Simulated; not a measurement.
# TaN: a line through a two-coordinate scan

One line of a two-coordinate grid on TaN (P6_3mc, No. 186; 4 atoms in the cell): c/a of the conventional cell is varied, at volume per atom = 11.24 Å³.

Program: an electronic-structure code. Level of theory: DFT PBEsol, scalar-relativistic, plane waves, PAW. These are calculated values, not measurements.

16 further runs of the same task are left out: 16 set aside as unsound or not needed. Runs told in other sessions of the task aren't counted.

### 1 The starting structure

The structure is hexagonal, space group P6_3mc (No. 186). Conventional cell: a = 3.122 Å, b = 3.122 Å, c = 6.052 Å, α = 90.00°, β = 90.00°, γ = 120.00°. Ta (site symmetry 3m) is surrounded by 4 N at 1.97 to 2.09 Å. N (site symmetry 3m) has 4 Ta at 1.97 to 2.09 Å in its first shell of neighbours.

Structure file:

```
CELL_PARAMETERS angstrom
3.12199 0.00000 0.00000
-1.56099 2.70372 0.00000
0.00000 0.00000 6.05163
ATOMIC_POSITIONS crystal
Ta 0.33333 0.66667 0.03010
Ta 0.66667 0.33333 0.53010
N 0.33333 0.66667 0.35490
N 0.66667 0.33333 0.85490
```

It is the result of an earlier relaxation at this level (volume 12.77 Å³/atom; gap on the mesh: none (metal)).

### 2 The scan

The energy is mapped over volume and the cell's shape.

First coordinate, volume per atom: 7 values from 11.24 to 14.30 Å³. Second coordinate, c/a of the conventional cell: 7 values from 1.718 to 2.187.

Nothing else is relaxed (fractional coordinates fixed). Energies count from the relaxed crystal. Points are written as (first, second).

### 3 The run at (11.24 Å³, 1.718)

Contents of input.yaml:

```yaml
crystal:
  lattice:
    - [3.1144513952, 0.0, 0.0]
    - [-1.5572256976, 2.697194027, 0.0]
    - [0.0, 0.0, 5.3512503872]
  atoms:
    - { symbol: Ta, position: [0.3333333333, 0.6666666667, 0.0301041378] }
    - { symbol: Ta, position: [0.6666666667, 0.3333333333, 0.5301041378] }
    - { symbol: "N", position: [0.3333333333, 0.6666666667, 0.3548958622] }
    - { symbol: "N", position: [0.6666666667, 0.3333333333, 0.8548958622] }
basis:
  ecutwfc: 520.0
kpoints:
  mp_grid: { grid: [18, 18, 8] }
hamiltonian:
  xc: pbesol
  pseudopotentials: { kind: paw, paw: { folder: soft_1 } }
scf:
  occupations: { method: gaussian, width: 0.15 }
output:
  forces: true
  stress: true
  eigenvalues: true
```

Run with:

```
dft run input.yaml --threads 2 --pin off --max-ram 4096MiB --backend cpu --events-out ev --progress --plain --runs-dir out
```

The program printed (excerpt; [...] marks lines left out):

```text
Warning: <dir> the record states the generating functional pbe (its physics header spells it `PBE`), which answers neither for hamiltonian.xc's functional nor for the pbesol family's — results may be inconsistent (PPs are generated against a specific XC)
[...]
Warning: RAYON_NUM_THREADS=2 ignored (pool sized by the plan → 2); use --threads N
[...]
Pseudopotentials: kind: paw
Pseudopotential: Ta, paw, valence charge 13, recommended cutoff 420 eV (normal), <dir>
Pseudopotential: N, paw, valence charge 5, recommended cutoff 420 eV (normal), <dir>
Functional definition: PBEsol
[...]
Crystal: 4 atoms, lattice volume = 44.952 Å³
Basis set: ecut = 520 eV, 1201 PW (Γ), exchange–correlation on 48×48×80 points (8 copies of the dense FFT grid, shifted against one another)
Bands: 22, of which v1, the nominal top of the filled ones, is band 18 counted from 1 (17 counted from 0)
Symmetry: 12 space group operations
Space group: P63mc (ITA 186), of the structure as read, at distance tolerance 3.6e-5 Å
k-points: 185 of 2592 (time reversal used)
[...]
SCF iter   1: F=—  HF=-20374.279778 eV  |F-HF|=—  |Δ(HF+E_count)|=         —  Δρ=9.42e-2  dr2=3.69e0  ethr=3.10e-3  ⟨swp⟩=4.8  Hψ=15847  notcnv=0
[...]
SCF iter   7: F=-20373.272460 eV  HF=-20373.272460 eV  |F-HF|=8.46e-9  |Δ(HF+E_count)|=   5.36e-8  Δρ=1.41e-5  dr2=7.80e-8  ethr=2.78e-10  ⟨swp⟩=6.4  Hψ=19023  notcnv=0
[...]
SCF converged after 7 iterations
Free energy (F): -20373.272460 eV
[...]
E sigma→0 (E₀):  -20373.267948 eV
Entropy (-TS):   -0.009024 eV (-2.256 meV/atom)
Fermi energy:    19.204023 eV
[...]
--- Forces (eV/Å), atoms counted from 1 ---
  atom   1  Ta     0.00000000    -0.00000000    -5.70803268
  atom   2  Ta     0.00000000     0.00000000    -5.70803268
  atom   3  N     -0.00000000     0.00000000     5.70808824
  atom   4  N     -0.00000000    -0.00000000     5.70808824
[...]
--- Stress (GPa, compression-positive) ---
       28.874907       0.000000      -0.000000
        0.000000      28.874907       0.000000
       -0.000000       0.000000     129.387842
  P = ⅓ Tr σ = 62.3792 GPa (623.792 kbar)
--- Band table (eV; the first three rows and the last of 185) ---
  k-point 0: bands = ["-48.9279", "-48.8829", "-16.6731", "-15.7731", "-15.3515", "-15.3515", "-15.2421", "-15.2421", "1.1952", "3.5417", "11.4285", "12.2401", "12.2401", "12.3509", "13.6983", "13.6983", "17.9988", "18.7886", "18.7951", "18.7951", "21.4155", "21.4155"]
[...]
```

Run time: 19 s. Hardware: 2 threads of Arm Neoverse N1, shared host; peak memory 0.5 GiB.

That is 516 meV/atom from the zero.

### 4 Point (11.24 Å³, 1.789)

Changes to input.yaml since step 3:

```diff
@@ -2,5 +2,5 @@
   lattice:
-    - [3.1144513952, 0.0, 0.0]
-    - [-1.5572256976, 2.697194027, 0.0]
-    - [0.0, 0.0, 5.3512503872]
+    - [3.0729839606, 0.0, 0.0]
+    - [-1.5364919803, 2.6612821753, 0.0]
+    - [0.0, 0.0, 5.4966464103]
   atoms:
```

Run with:

```
dft run input.yaml --threads 2 --pin off --max-ram 4096MiB --backend cpu --events-out ev --progress --plain --runs-dir out
```

The program printed (excerpt; [...] marks lines left out):

```text
Warning: <dir> the record states the generating functional pbe (its physics header spells it `PBE`), which answers neither for hamiltonian.xc's functional nor for the pbesol family's — results may be inconsistent (PPs are generated against a specific XC)
[...]
Warning: RAYON_NUM_THREADS=2 ignored (pool sized by the plan → 2); use --threads N
[...]
[... 4 set-up lines as earlier in the session ...]
[...]
Crystal: 4 atoms, lattice volume = 44.952 Å³
Basis set: ecut = 520 eV, 1197 PW (Γ), exchange–correlation on 48×48×90 points (8 copies of the dense FFT grid, shifted against one another)
Bands: 22, of which v1, the nominal top of the filled ones, is band 18 counted from 1 (17 counted from 0)
[... 2 set-up lines as earlier in the session ...]
k-points: 185 of 2592 (time reversal used)
[...]
SCF iter   1: F=—  HF=-20374.786826 eV  |F-HF|=—  |Δ(HF+E_count)|=         —  Δρ=8.83e-2  dr2=3.29e0  ethr=3.10e-3  ⟨swp⟩=4.8  Hψ=15975  notcnv=0
[...]
SCF iter   8: F=-20373.914812 eV  HF=-20373.914812 eV  |F-HF|=1.29e-9  |Δ(HF+E_count)|=   2.54e-9  Δρ=3.39e-6  dr2=5.49e-9  ethr=2.78e-10  ⟨swp⟩=4.9  Hψ=15594  notcnv=0
[...]
SCF converged after 8 iterations
Free energy (F): -20373.914812 eV
[...]
E sigma→0 (E₀):  -20373.910744 eV
Entropy (-TS):   -0.008136 eV (-2.034 meV/atom)
Fermi energy:    19.227344 eV
[...]
--- Forces (eV/Å), atoms counted from 1 ---
  atom   1  Ta    -0.00000000     0.00000000    -3.49503210
  atom   2  Ta    -0.00000000    -0.00000000    -3.49503210
  atom   3  N      0.00000000    -0.00000000     3.49505544
  atom   4  N      0.00000000     0.00000000     3.49505544
[...]
--- Stress (GPa, compression-positive) ---
       32.035176      -0.000000       0.000000
       -0.000000      32.035176       0.000000
        0.000000       0.000000     102.558847
  P = ⅓ Tr σ = 55.5431 GPa (555.431 kbar)
--- Band table (eV; the first three rows and the last of 185) ---
[... band rows left out ...]
[...]
```

It took 20 s on 2 threads of Arm Neoverse N1, shared host; peak memory 0.5 GiB.

Energy on the map's scale: 356 meV/atom.

### 5 The run at (11.24 Å³, 1.862)

Changes to input.yaml since step 4:

```diff
@@ -2,5 +2,5 @@
   lattice:
-    - [3.0729839606, 0.0, 0.0]
-    - [-1.5364919803, 2.6612821753, 0.0]
-    - [0.0, 0.0, 5.4966464103]
+    - [3.0321189657, 0.0, 0.0]
+    - [-1.5160594829, 2.6258920516, 0.0]
+    - [0.0, 0.0, 5.6458055142]
   atoms:
```

Run with:

```
dft run input.yaml --threads 2 --pin off --max-ram 4096MiB --backend cpu --events-out ev --progress --plain --runs-dir out
```

The program printed (excerpt; [...] marks lines left out):

```text
Warning: <dir> the record states the generating functional pbe (its physics header spells it `PBE`), which answers neither for hamiltonian.xc's functional nor for the pbesol family's — results may be inconsistent (PPs are generated against a specific XC)
[...]
Warning: RAYON_NUM_THREADS=2 ignored (pool sized by the plan → 2); use --threads N
[...]
[... 4 set-up lines as earlier in the session ...]
[...]
Crystal: 4 atoms, lattice volume = 44.952 Å³
Basis set: ecut = 520 eV, 1221 PW (Γ), exchange–correlation on 48×48×90 points (8 copies of the dense FFT grid, shifted against one another)
Bands: 22, of which v1, the nominal top of the filled ones, is band 18 counted from 1 (17 counted from 0)
[... 2 set-up lines as earlier in the session ...]
k-points: 185 of 2592 (time reversal used)
[...]
SCF iter   1: F=—  HF=-20375.098816 eV  |F-HF|=—  |Δ(HF+E_count)|=         —  Δρ=8.31e-2  dr2=2.94e0  ethr=3.10e-3  ⟨swp⟩=4.9  Hψ=16211  notcnv=0
[...]
SCF iter   8: F=-20374.336866 eV  HF=-20374.336866 eV  |F-HF|=1.14e-9  |Δ(HF+E_count)|=   3.55e-9  Δρ=3.26e-6  dr2=5.03e-9  ethr=2.78e-10  ⟨swp⟩=5.0  Hψ=15729  notcnv=0
[...]
SCF converged after 8 iterations
Free energy (F): -20374.336866 eV
[...]
E sigma→0 (E₀):  -20374.332929 eV
Entropy (-TS):   -0.007874 eV (-1.969 meV/atom)
Fermi energy:    19.250490 eV
[...]
--- Forces (eV/Å), atoms counted from 1 ---
  atom   1  Ta     0.00000000    -0.00000000    -1.64665188
  atom   2  Ta     0.00000000     0.00000000    -1.64665188
  atom   3  N      0.00000000    -0.00000000     1.64667214
  atom   4  N     -0.00000000     0.00000000     1.64667214
[...]
--- Stress (GPa, compression-positive) ---
       35.934616       0.000000       0.000000
        0.000000      35.934616      -0.000000
        0.000000       0.000000      78.081852
  P = ⅓ Tr σ = 49.9837 GPa (499.837 kbar)
--- Band table (eV; the first three rows and the last of 185) ---
[... band rows left out ...]
[...]
```

Wall time 19 s (2 threads of Arm Neoverse N1, shared host); peak memory 0.5 GiB.

On the map this point reads 250 meV/atom.

### 6 Grid point (11.24 Å³, 1.938)

Changes to input.yaml since step 5:

```diff
@@ -2,5 +2,5 @@
   lattice:
-    - [3.0321189657, 0.0, 0.0]
-    - [-1.5160594829, 2.6258920516, 0.0]
-    - [0.0, 0.0, 5.6458055142]
+    - [2.9917529837, 0.0, 0.0]
+    - [-1.4958764919, 2.5909340857, 0.0]
+    - [0.0, 0.0, 5.7991844434]
   atoms:
```

Run with:

```
dft run input.yaml --threads 2 --pin off --max-ram 4096MiB --backend cpu --events-out ev --progress --plain --runs-dir out
```

The program printed (excerpt; [...] marks lines left out):

```text
Warning: <dir> the record states the generating functional pbe (its physics header spells it `PBE`), which answers neither for hamiltonian.xc's functional nor for the pbesol family's — results may be inconsistent (PPs are generated against a specific XC)
[...]
Warning: RAYON_NUM_THREADS=2 ignored (pool sized by the plan → 2); use --threads N
[...]
[... 4 set-up lines as earlier in the session ...]
[...]
Crystal: 4 atoms, lattice volume = 44.952 Å³
Basis set: ecut = 520 eV, 1257 PW (Γ), exchange–correlation on 48×48×90 points (8 copies of the dense FFT grid, shifted against one another)
Bands: 22, of which v1, the nominal top of the filled ones, is band 18 counted from 1 (17 counted from 0)
[... 2 set-up lines as earlier in the session ...]
k-points: 185 of 2592 (time reversal used)
[...]
SCF iter   1: F=—  HF=-20375.227427 eV  |F-HF|=—  |Δ(HF+E_count)|=         —  Δρ=7.83e-2  dr2=2.63e0  ethr=3.10e-3  ⟨swp⟩=4.9  Hψ=16542  notcnv=0
[...]
SCF iter   7: F=-20374.553328 eV  HF=-20374.553328 eV  |F-HF|=1.53e-8  |Δ(HF+E_count)|=   2.04e-7  Δρ=1.43e-5  dr2=9.20e-8  ethr=2.78e-10  ⟨swp⟩=6.9  Hψ=19574  notcnv=0
[...]
SCF converged after 7 iterations
Free energy (F): -20374.553328 eV
[...]
E sigma→0 (E₀):  -20374.549211 eV
Entropy (-TS):   -0.008233 eV (-2.058 meV/atom)
Fermi energy:    19.229529 eV
[...]
--- Forces (eV/Å), atoms counted from 1 ---
  atom   1  Ta     0.00000000     0.00000000    -0.12629859
  atom   2  Ta    -0.00000000    -0.00000000    -0.12629859
  atom   3  N      0.00000000     0.00000000     0.12637235
  atom   4  N     -0.00000000    -0.00000000     0.12637235
[...]
--- Stress (GPa, compression-positive) ---
       40.426302      -0.000000       0.000000
       -0.000000      40.426302      -0.000000
        0.000000      -0.000000      56.183937
  P = ⅓ Tr σ = 45.6788 GPa (456.788 kbar)
--- Band table (eV; the first three rows and the last of 185) ---
[... band rows left out ...]
[...]
```

Run time: 18 s. Hardware: 2 threads of Arm Neoverse N1, shared host; peak memory 0.5 GiB.

On the map this point reads 196 meV/atom.

### 7 The run at (11.24 Å³, 2.101)

Changes to input.yaml since step 6:

```diff
@@ -2,5 +2,5 @@
   lattice:
-    - [2.9917529837, 0.0, 0.0]
-    - [-1.4958764919, 2.5909340857, 0.0]
-    - [0.0, 0.0, 5.7991844434]
+    - [2.912672634, 0.0, 0.0]
+    - [-1.456336317, 2.5224484939, 0.0]
+    - [0.0, 0.0, 6.118360135]
   atoms:
```

Run with:

```
dft run input.yaml --threads 2 --pin off --max-ram 4096MiB --backend cpu --events-out ev --progress --plain --runs-dir out
```

The program printed (excerpt; [...] marks lines left out):

```text
Warning: <dir> the record states the generating functional pbe (its physics header spells it `PBE`), which answers neither for hamiltonian.xc's functional nor for the pbesol family's — results may be inconsistent (PPs are generated against a specific XC)
[...]
Warning: RAYON_NUM_THREADS=2 ignored (pool sized by the plan → 2); use --threads N
[...]
[... 4 set-up lines as earlier in the session ...]
[...]
Crystal: 4 atoms, lattice volume = 44.952 Å³
Basis set: ecut = 520 eV, 1247 PW (Γ), exchange–correlation on 48×48×96 points (8 copies of the dense FFT grid, shifted against one another)
Bands: 22, of which v1, the nominal top of the filled ones, is band 18 counted from 1 (17 counted from 0)
[... 2 set-up lines as earlier in the session ...]
k-points: 185 of 2592 (time reversal used)
[...]
SCF iter   1: F=—  HF=-20374.994825 eV  |F-HF|=—  |Δ(HF+E_count)|=         —  Δρ=7.08e-2  dr2=2.17e0  ethr=3.10e-3  ⟨swp⟩=5.0  Hψ=17802  notcnv=0
[...]
SCF iter   7: F=-20374.431239 eV  HF=-20374.431239 eV  |F-HF|=1.03e-8  |Δ(HF+E_count)|=   5.85e-8  Δρ=1.14e-5  dr2=5.68e-8  ethr=2.78e-10  ⟨swp⟩=4.4  Hψ=19441  notcnv=0
[...]
SCF converged after 7 iterations
Free energy (F): -20374.431239 eV
[...]
E sigma→0 (E₀):  -20374.425124 eV
Entropy (-TS):   -0.012230 eV (-3.058 meV/atom)
Fermi energy:    19.004475 eV
[...]
--- Forces (eV/Å), atoms counted from 1 ---
  atom   1  Ta     0.00000000    -0.00000000     2.09691060
  atom   2  Ta     0.00000000     0.00000000     2.09691060
  atom   3  N      0.00000000     0.00000000    -2.09683588
  atom   4  N     -0.00000000    -0.00000000    -2.09683588
[...]
--- Stress (GPa, compression-positive) ---
       50.650531      -0.000000       0.000000
        0.000000      50.650531       0.000000
        0.000000       0.000000      20.331415
  P = ⅓ Tr σ = 40.5442 GPa (405.442 kbar)
--- Band table (eV; the first three rows and the last of 185) ---
[... band rows left out ...]
[...]
```

Wall time 19 s (2 threads of Arm Neoverse N1, shared host); peak memory 0.51 GiB.

That is 227 meV/atom from the zero.

### 8 The line in numbers

| c/a of the conventional cell | step | energy (meV/atom) | slope (meV/atom per unit) | pressure (GPa) | largest force on an atom (eV/Å) |
| --- | --- | --- | --- | --- | --- |
| 1.718 | 3 | 516 | −2735 | 62.4 | 5.71 |
| 1.789 | 4 | 356 | −1844 | 55.5 | 3.50 |
| 1.862 | 5 | 250 | −1058 | 50.0 | 1.65 |
| 1.938 | 6 | 196 | −380 | 45.7 | 0.13 |
| 2.018 | – | 190 | 198 | 42.5 | 1.11 |
| 2.101 | 7 | 227 | 675 | 40.5 | 2.10 |
| 2.187 | – | 302 | 1060 | 39.6 | 2.87 |

Energies count from the relaxed crystal. Rows without a step come from runs not printed here or follow by symmetry. Slopes come from the forces (and the stress, where the cell changes), not from differences of energies.

**Reading.** The lowest point computed on the line is at 2.018, 190 meV/atom from the zero. A fit to energies and slopes at the lowest point and its two neighbours puts the minimum at 1.9887, with a curvature of about 7100 meV/atom per (unit)². The highest point computed, at 1.718, lies 327 meV/atom above the lowest. This is one cut through a surface in two coordinates; the map's lowest point lies off it. The gap on the mesh closes on part of the grid. Spin-orbit coupling is left out for Ta.
